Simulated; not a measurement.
# B4As5 zinc blende ring disc (B4As5H16+): inputs that go wrong

Aim: try 2 inputs for B4As5 zinc blende ring disc (B4As5H16+) as typed, read how each ends, and find what has to change.

The runs use an electronic-structure code, Gaussian basis; the settings change from run to run.

4 further runs of the same task are left out: 3 that didn't finish, 1 set aside as unsound or not needed. Runs told in other sessions of the task aren't counted.

### Step 1. The molecule

An earlier r2SCAN-D4/def2-SVP relaxation fixed the geometry.

25 atoms, charge 1, spin multiplicity 1.

Atoms are counted from 1 here; the program's logs count them from 0.

Bond lengths: B1–As5 2.065 Å, B1–As6 2.065 Å, B1–As7 2.063 Å, B1–H10 1.208 Å, B2–As6 2.053 Å, B2–As8 2.053 Å, B2–H11 1.213 Å, B2–H12 1.209 Å, B3–As5 2.053 Å, B3–As9 2.053 Å, B3–H13 1.209 Å, B3–H14 1.213 Å, B4–As7 2.063 Å, B4–As8 2.065 Å, B4–As9 2.065 Å, B4–H15 1.208 Å, As5–H16 1.504 Å, As5–H17 1.507 Å and more. Angles: As5–B1–As6 110.7°, As5–B1–As7 106.4°, As5–B1–H10 111.0°, As6–B1–As7 106.4°, As6–B1–H10 111.0°, As7–B1–H10 111.2°, As6–B2–As8 108.5°, As6–B2–H11 106.0°, As6–B2–H12 109.9°, As8–B2–H11 106.0°, As8–B2–H12 109.9°, H11–B2–H12 116.1°, As5–B3–As9 108.5°, As5–B3–H13 109.9°, As5–B3–H14 106.0°, As9–B3–H13 109.9°, As9–B3–H14 106.0°, H13–B3–H14 116.1° and more.

Geometry (Å):

```xyz
25
As5B4H16
B    -1.2231   -1.2260    0.9408
B     1.4713   -1.4654   -1.3687
B    -1.4689    1.4639   -1.3720
B     1.2217    1.2269    0.9415
As   -2.3797    0.0194   -0.2320
As    0.0265   -2.3790   -0.2312
As   -0.0011    0.0005    2.0618
As    2.3798   -0.0189   -0.2295
As   -0.0269    2.3791   -0.2324
H    -1.9145   -1.9195    1.6485
H     0.8812   -0.8764   -2.2492
H     2.2884   -2.2801   -1.7286
H    -2.2852    2.2779   -1.7353
H    -0.8767    0.8732   -2.2500
H     1.9123    1.9208    1.6496
H    -3.2366   -0.8515   -1.1088
H    -3.4258    0.5839    0.6937
H    -0.8415   -3.2369   -1.1100
H     0.5914   -3.4249    0.6946
H     0.8205   -0.8186    3.0219
H    -0.8230    0.8194    3.0217
H     3.4259   -0.5814    0.6975
H     3.2365    0.8518   -1.1067
H    -0.5943    3.4244    0.6925
H     0.8419    3.2377   -1.1097
```

### Step 2. Try 1

Input file in.yaml:

```yaml
crystal:
  periodic: [false, false, false]
  atoms:
    - {symbol: B, position_ang: [-1.277642, -1.221184, 0.929977]}
    - {symbol: B, position_ang: [1.491870, -1.566466, -1.440033]}
    - {symbol: B, position_ang: [-1.504715, 1.369041, -1.448496]}
    - {symbol: B, position_ang: [1.241908, 1.127622, 0.881609]}
    - {symbol: As, position_ang: [-2.332182, -0.072041, -0.249825]}
    - {symbol: As, position_ang: [-0.038788, -2.227914, -0.144011]}
    - {symbol: As, position_ang: [0.075646, 0.125538, 2.001957]}
    - {symbol: As, position_ang: [2.291166, -0.207997, -0.244625]}
    - {symbol: As, position_ang: [0.038762, 2.293533, -0.248979]}
    - {symbol: H, position_ang: [-1.865008, -1.804255, 1.749937]}
    - {symbol: H, position_ang: [0.858992, -0.805572, -2.213824]}
    - {symbol: H, position_ang: [2.172263, -2.334307, -1.759884]}
    - {symbol: H, position_ang: [-2.331872, 2.178850, -1.631097]}
    - {symbol: H, position_ang: [-0.994426, 0.893125, -2.273265]}
    - {symbol: H, position_ang: [1.956415, 1.813799, 1.716808]}
    - {symbol: H, position_ang: [-3.135501, -0.945209, -1.073338]}
    - {symbol: H, position_ang: [-3.436423, 0.569411, 0.672511]}
    - {symbol: H, position_ang: [-0.893687, -3.343724, -1.093294]}
    - {symbol: H, position_ang: [0.651159, -3.419452, 0.604152]}
    - {symbol: H, position_ang: [0.628934, -0.859244, 2.799485]}
    - {symbol: H, position_ang: [-0.898808, 0.868574, 2.892669]}
    - {symbol: H, position_ang: [3.609438, -0.426632, 0.694424]}
    - {symbol: H, position_ang: [3.331903, 0.769620, -1.077972]}
    - {symbol: H, position_ang: [-0.539493, 3.422612, 0.653972]}
    - {symbol: H, position_ang: [0.806663, 3.271337, -1.067669]}
basis:
  gaussian: {orbitals: aug-cc-pVDZ}
total_charge: 2
magnetization: {spin_polarized: true, initial_magnetization: 1}
hamiltonian: {xc: {name: PBE0}, dispersion: d4, pseudopotentials: {relativity: none}}
scf: {lower_state_search: off}
```

Started as:

```bash
> dft run in.yaml --threads 4 --pin off --events-out ev --progress --plain --max-ram 6963MiB
```

Log:

```text
Functional definition: PBE0
  name "PBE0"
  cite "Adamo & Barone, J. Chem. Phys. 110, 6158 (1999) doi:10.1063/1.478522"
  cite "Perdew, Burke & Ernzerhof, Phys. Rev. Lett. 77, 3865 (1996) doi:10.1103/PhysRevLett.77.3865"
  parent pbe
  parameter a = 0.25
  parameter kappa = 0.804
  parameter beta = 0.06672455060314922
  exchange = (1 - a)*pbe_x(kappa = kappa, mu = beta*pi^2/3) + a*exact_x
  correlation = pbe_c(beta = beta)
these checks for a lower state are left out or cut short: stability, starts, cluster_reference, orbital_swaps, neighbouring_geometries, increment
4392 factors; integrals over basis functions are off by at most 6.3e-4 eV
Error: with its mean field the run needs 11.67 GiB of memory, and 6.79 GiB are given
refused for memory
```

Run time: 25 s. Hardware: 4 threads of Arm Neoverse V1, shared host; peak memory 2.7 GiB.

What is wrong: The line that matters: «with its mean field the run needs 11.67 GiB of memory, and 6.79 GiB are given» The job doesn't fit into the memory allowed. It asks for 11.67 GiB, and 6.79 GiB are there. The cure: raise the memory limit. The input also asks for charge 2 and multiplicity 2, not those of the species named; set them back first. Its coordinates are also moved off the relaxed structure.

### Step 3. Try 2

Input file in.yaml:

```yaml
crystal:
  periodic: [true, true, true]
  atoms:
    - {symbol: B, position_ang: [-1.223093, -1.225972, 0.940770]}
    - {symbol: B, position_ang: [1.471266, -1.465450, -1.368705]}
    - {symbol: B, position_ang: [-1.468890, 1.463857, -1.371961]}
    - {symbol: B, position_ang: [1.221679, 1.226856, 0.941474]}
    - {symbol: As, position_ang: [-2.379721, 0.019433, -0.232005]}
    - {symbol: As, position_ang: [0.026523, -2.379033, -0.231216]}
    - {symbol: As, position_ang: [-0.001072, 0.000485, 2.061793]}
    - {symbol: As, position_ang: [2.379804, -0.018935, -0.229491]}
    - {symbol: As, position_ang: [-0.026878, 2.379070, -0.232392]}
    - {symbol: H, position_ang: [-1.914494, -1.919495, 1.648482]}
    - {symbol: H, position_ang: [0.881235, -0.876404, -2.249205]}
    - {symbol: H, position_ang: [2.288444, -2.280111, -1.728602]}
    - {symbol: H, position_ang: [-2.285194, 2.277880, -1.735256]}
    - {symbol: H, position_ang: [-0.876732, 0.873177, -2.249963]}
    - {symbol: H, position_ang: [1.912267, 1.920790, 1.649579]}
    - {symbol: H, position_ang: [-3.236621, -0.851512, -1.108772]}
    - {symbol: H, position_ang: [-3.425849, 0.583892, 0.693731]}
    - {symbol: H, position_ang: [-0.841489, -3.236877, -1.109979]}
    - {symbol: H, position_ang: [0.591391, -3.424853, 0.694579]}
    - {symbol: H, position_ang: [0.820468, -0.818586, 3.021926]}
    - {symbol: H, position_ang: [-0.823008, 0.819390, 3.021718]}
    - {symbol: H, position_ang: [3.425905, -0.581419, 0.697455]}
    - {symbol: H, position_ang: [3.236469, 0.851786, -1.106716]}
    - {symbol: H, position_ang: [-0.594258, 3.424392, 0.692453]}
    - {symbol: H, position_ang: [0.841857, 3.237651, -1.109714]}
basis:
  gaussian: {orbitals: cc-pVDZ, point_charges: [{charge: -1.00, position_ang: [8.190, -0.183, -0.726]}]}
total_charge: 1
hamiltonian: {xc: {name: PBE-QIDH}}
scf: {omitted_lower_state_checks: [starts]}
output: {forces: true}
```

Launched as before.

Log:

```text
Error: YAML parse error: error: line 2 column 3: crystal: missing field `lattice` (a structure is typed as `lattice` and `atoms`, a molecule's as `atoms` in Å alone, or read from a run's directory, `checkpoint`)
 --> <input>:2:3
  |
1 | crystal:
2 |   periodic: [true, true, true]
  |   ^ crystal: missing field `lattice` (a structure is typed as `lattice` and `atoms`, a molecule's as `atoms` in Å alone, or read from a run's directory, `checkpoint`)
3 |   atoms:
4 |     - {symbol: B, position_ang: [-1.223093, -1.225972, 0.940770]}
  |
```

Wall time 0.05 s (4 threads of Arm Neoverse V1, shared host).

Diagnosis: The program refused the input. The molecule is marked periodic without a cell. Cure: set periodic to false, or give a lattice, and remove the point charge.

### Step 4. Summary

```
try             level    ended                                           cause    time
  1  PBE0/aug-cc-pVDZ  refused     the job doesn't fit into the memory allowed    25 s
  2  PBE-QIDH/cc-pVDZ  refused  the molecule is marked periodic without a cell  0.05 s
```

2 refused.
